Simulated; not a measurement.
**TiCo: one atom moved over a plane**

Aim: for TiCo, map the energy of atom 2 (Co) over a plane.

Method: DFT PBEsol, scalar-relativistic, plane waves, PAW.

**1. Starting point**

The structure is cubic, space group Pm-3m (No. 221). The conventional cell has a = 2.986 Å, b = 2.986 Å, c = 2.986 Å, α = 90.00°, β = 90.00°, γ = 90.00°. Ti (site symmetry m-3m) is surrounded by 8 Co at 2.59 Å. Around Co (site symmetry m-3m) lie 8 Ti at 2.59 Å.

Coordinates:

```cif
data_structure
_symmetry_space_group_name_H-M 'Pm-3m'
_symmetry_Int_Tables_number 221
_cell_length_a 2.9861
_cell_length_b 2.9861
_cell_length_c 2.9861
_cell_angle_alpha 90.000
_cell_angle_beta 90.000
_cell_angle_gamma 90.000
_cell_volume 26.63
loop_
_atom_site_label
_atom_site_type_symbol
_atom_site_symmetry_multiplicity
_atom_site_Wyckoff_symbol
_atom_site_fract_x
_atom_site_fract_y
_atom_site_fract_z
_atom_site_occupancy
Ti1 Ti 1 a 0.00000 0.00000 0.00000 1
Co1 Co 1 b 0.50000 0.50000 0.50000 1
```

It goes back to an entry of the Materials Project, which need not be the stable form.

No relaxation comes first: the listed cell is the starting point.

**2. Zero of energy**

Reference values: F = -7567.6937 eV; pressure -7.57 GPa; largest force 0.000 eV/Å; gap on the mesh none (metal). It was computed beforehand with the settings of the runs below.

**3. The scan: one atom moved over a plane**

Atom 2 (Co) is moved by p along (1.000, 0.000, 0.000) and q along (0.000, 0.000, 1.000) (Å), all else fixed; its images in the other cells move with it. Points alike by symmetry are run once.

**4. p = -0.450, q = -0.450**

Input file input.yaml:

```yaml
crystal:
  lattice:
    - [2.98611099, 0.0, 0.0]
    - [0.0, 2.98611099, 0.0]
    - [0.0, 0.0, 2.98611099]
  atoms:
    - { symbol: Ti, position: [0.0, 0.0, 0.0] }
    - { symbol: Co, position: [0.3493023195, 0.5, 0.3493023195], spin: 0.4 }
basis:
  ecutwfc: 420
kpoints:
  mp_grid: { grid: [16, 16, 16] }
hamiltonian:
  xc: pbesol
scf:
  occupations: { method: gaussian, width: 0.15 }
output:
  forces: true
  stress: true
  eigenvalues: true
  populations: true
magnetization:
  spin_polarized: true
```

Started as:

```console
$ dft run input.yaml --threads 1 --pin off --max-ram 2560MiB --backend cpu --events-out ev --progress --plain --runs-dir out
```

Output (excerpt; [...] marks lines left out):

```text
Warning: RAYON_NUM_THREADS=1 ignored (pool sized by the plan → 1); use --threads N
[...]
Pseudopotentials: kind: paw
Pseudopotential: Ti, paw, valence charge 12, recommended cutoff 420 eV (normal), Ti.paw
Pseudopotential: Co, paw, valence charge 17, recommended cutoff 420 eV (normal), Co.paw
Functional definition: PBEsol
[...]
Crystal: 2 atoms, lattice volume = 26.627 Å³
Basis set: ecut = 420 eV, 485 PW (Γ), exchange–correlation on 40×40×40 points (8 copies of the dense FFT grid, shifted against one another)
Bands: 19, of which v1, the nominal top of the filled ones, is band 15 counted from 1 (14 counted from 0)
Symmetry: 4 space group operations
Space group: Amm2 (ITA 38), of the structure as read, at distance tolerance 3.0e-5 Å
Magnetic group: BNS 38.187 (UNI 285), of the structure as read, at distance tolerance 3.0e-5 Å
k-points: 657 of 4096 (time reversal used)
[...]
Starting moments: Σ|m| = 0.4 μB on 1 of 2 sites
[...]
SCF iter   1: F=—  HF=-7566.166490 eV  |F-HF|=—  |Δ(HF+E_count)|=         —  Δρ=5.90e-2 (↑4.63e-2 ↓5.90e-2)  dr2=1.93e0  dr2_m=2.42e-2  M=0.414 μB ∫|m|=0.474 μB  β_m=0.30  ethr=3.10e-3  ⟨swp⟩=3.5  Hψ=96160  notcnv=0
[...]
SCF iter  19: F=-7566.808207 eV  HF=-7566.808207 eV  |F-HF|=2.01e-8  |Δ(HF+E_count)|=   1.45e-9  Δρ=4.96e-6 (↑4.85e-6 ↓4.96e-6)  dr2=2.22e-8  dr2_m=2.08e-12  M=0.000 μB ∫|m|=0.000 μB  ethr=5.73e-12  ⟨swp⟩=2.0  Hψ=66135  notcnv=0
[...]
WARN: the starting moments were not kept: the SCF closed with an absolute magnetisation of 4.1e-6 μB, where they sum to 0.4 μB in size (1 site). That is at most 0.1 of that sum. Measured as dr2_m measures the in/out step, that magnetisation stands 1.8e-11 eV from none, at or under the [...]
SCF converged after 19 iterations
Magnetization: 0.0000 μB (14.5000 up, 14.5000 down)
Absolute magnetization: 0.0000 μB (∫|ρ↑−ρ↓|, with the PAW one-centre terms)
Spin contamination: 0.0000 ħ² per cell (⟨S²⟩ above its minimum at these occupations)
Per-site moments (μB) at R_I (Å): [(7.810543660165582e-7, 0.8657729639282715), (2.4587049413889096e-6, 0.8657729639282715)]
Free energy (F): -7566.808207 eV
[...]
E sigma→0 (E₀):  -7566.794072 eV
Entropy (-TS):   -0.028270 eV (-14.135 meV/atom)
Fermi energy:    16.320472 eV
[...]
--- Forces (eV/Å), atoms counted from 1 ---
  atom   1  Ti    -2.43181451     0.00000000    -2.43181451
  atom   2  Co     2.43189508     0.00000000     2.43189508
[...]
--- Stress (GPa, compression-positive) ---
        7.947418       0.000000       7.947132
        0.000000      17.226229       0.000000
        7.947132       0.000000       7.947418
  P = ⅓ Tr σ = 11.0404 GPa (110.404 kbar)
--- Band table (eV; the first three rows and the last of 1314) ---
  k-point 0 ↑: bands = ["-78.3794", "-41.9423", "-41.9212", "-41.6886", "-40.1078", "-16.4466", "-16.4434", "-16.4024", "8.9614", "12.1321", "13.0203", "14.0683", "14.9983", "15.1165", "16.0980", "17.4202", "18.7518", "19.2165", "20.0222"]
[...]
--- Löwdin populations: 2 sites ---
  site symbol       q [e]    m [muB]
     0     Ti     11.8313     0.0000
     1     Co     16.8836     0.0000
  spilling = 0.009832 (of n_electrons = 29.000000)
```

Wall time 2 min (1 thread of AMD EPYC 7R43 (Zen 3), shared host); peak memory 0.96 GiB.

Per atom:

| atom | Löwdin electrons |
| --- | --- |
| Ti1 | 11.83 |
| Co2 | 16.88 |

The Löwdin counts miss 0.29 of the 29 electrons, which the atomic orbitals do not span, so they are no charges.

**5. Point p = -0.450, q = 0.000**

input.yaml, as its differences from that of step 4:

```diff
@@ -7,3 +7,3 @@
     - { symbol: Ti, position: [0.0, 0.0, 0.0] }
-    - { symbol: Co, position: [0.3493023195, 0.5, 0.3493023195], spin: 0.4 }
+    - { symbol: Co, position: [0.3493023195, 0.5, 0.5], spin: 0.4 }
 basis:
```

Started as:

```console
$ dft run input.yaml --threads 1 --pin off --max-ram 2560MiB --backend cpu --events-out ev --progress --plain --runs-dir out
```

Output (excerpt; [...] marks lines left out):

```text
[...]
SCF converged after 16 iterations
Magnetization: 0.4183 μB (14.7092 up, 14.2908 down)
Absolute magnetization: 0.4478 μB (∫|ρ↑−ρ↓|, with the PAW one-centre terms)
Spin contamination: 0.0138 ħ² per cell (⟨S²⟩ above its minimum at these occupations)
Per-site moments (μB) at R_I (Å): [(0.032521605590691546, 0.971469832818122), (0.37304843880915634, 0.971469832818122)]
Free energy (F): -7567.321219 eV
[...]
E sigma→0 (E₀):  -7567.306652 eV
Entropy (-TS):   -0.029133 eV (-14.567 meV/atom)
Fermi energy:    16.387842 eV
[...]
--- Forces (eV/Å), atoms counted from 1 ---
  atom   1  Ti    -1.50556356     0.00000000     0.00000000
  atom   2  Co     1.50559580    -0.00000000     0.00000000
[...]
--- Stress (GPa, compression-positive) ---
       -6.034687       0.000000       0.000000
        0.000000       3.073439       0.000000
        0.000000       0.000000       3.073439
  P = ⅓ Tr σ = 0.0374 GPa (0.374 kbar)
--- Band table (eV; the first three rows and the last of 810) ---
  k-point 0 ↑: bands = ["-78.5220", "-41.9620", "-41.9620", "-41.9315", "-40.3154", "-16.5893", "-16.5417", "-16.5417", "8.8374", "12.1389", "12.9232", "14.3661", "15.0196", "15.0196", "16.1532", "17.5589", "18.9067", "18.9067", "19.5734"]
[...]
--- Löwdin populations: 2 sites ---
  site symbol       q [e]    m [muB]
     0     Ti     11.8239     0.0511
     1     Co     16.8562     0.3744
  spilling = 0.011029 (of n_electrons = 29.000000)
```

Wall time 51 s (1 thread of AMD EPYC 7R43 (Zen 3), shared host); peak memory 0.74 GiB.

(Continued in part 2 of 2.)
